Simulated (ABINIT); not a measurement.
## TaF3: relaxation of cell and atoms with PBE

Crystal: TaF3.

```xyz
4
Lattice="3.9012 0.0000 0.0000 0.0000 3.9012 0.0000 0.0000 0.0000 3.9012" Properties=species:S:1:pos:R:3 pbc="T T T"
Ta    0.0000    0.0000    0.0000
F     0.0000    0.0000    1.9506
F     0.0000    1.9506    0.0000
F     1.9506    0.0000    0.0000
```

* Program: ABINIT 10.8.3 (patched build)
* Task: relaxation of cell and atoms
* Functional: PBE
* Potentials or basis: PseudoDojo NC SR PBE v0.4.1 standard
* Cutoff: 1143 eV
* k mesh: 5 × 5 × 5
* Occupations: fermi-dirac, width 0.05 eV
* Spin: no spin polarisation
* Cell freedom (optcell): 2
* Optimiser (ionmov): 2
* Cutoff smearing ecutsm (Ha): 0.5
* Force stop (Ha/bohr): 2e-05

```yaml
Relaxed_volume: 17.46 Å³/atom
Relaxed_cell: a = 4.118 Å, b = 4.118 Å, c = 4.118 Å, α = 90.00°, β = 90.00°, γ = 90.00°
Space_group_after_relaxing_to_0.05_Å: Pm-3m (No. 221)
Energy_gained_by_relaxing: 173.4 meV/atom
Ionic_steps: 5
Pressure_after_relaxing: 0.0 GPa
Band_gap_on_the_k_mesh: none (metal or under the smearing width)
```

The path:
```tsv
step	energy change (eV)	largest force (eV/Å)	pressure (GPa)	volume (Å³)
1	0.0000	0.0000	24.68	59.37
2	-0.5037	0.0000	11.25	63.97
3	-0.6864	0.0000	1.90	68.63
4	-0.6934	0.0000	0.22	69.69
5	-0.6935	0.0000	0.01	69.84
```

Final structure:
```
CELL_PARAMETERS angstrom
4.11807 0.00000 0.00000
0.00000 4.11807 0.00000
0.00000 0.00000 4.11807
ATOMIC_POSITIONS crystal
Ta 0.00000 0.00000 0.00000
F 0.00000 0.00000 0.50000
F 0.00000 0.50000 0.00000
F 0.50000 0.00000 0.00000
```

Run time: 6.4 min on 1 thread of Intel(R) Xeon(R) Platinum 8259CL CPU @ 2.50GHz (Skylake/Cascade Lake) (shared host), peak memory 0.11 GiB.

Caveat: the volume moved by over 15 %; the volume moved by +18 % from the deposited cell, more than functionals usually miss. The run has no spin-orbit coupling, so splittings on Ta are missing.
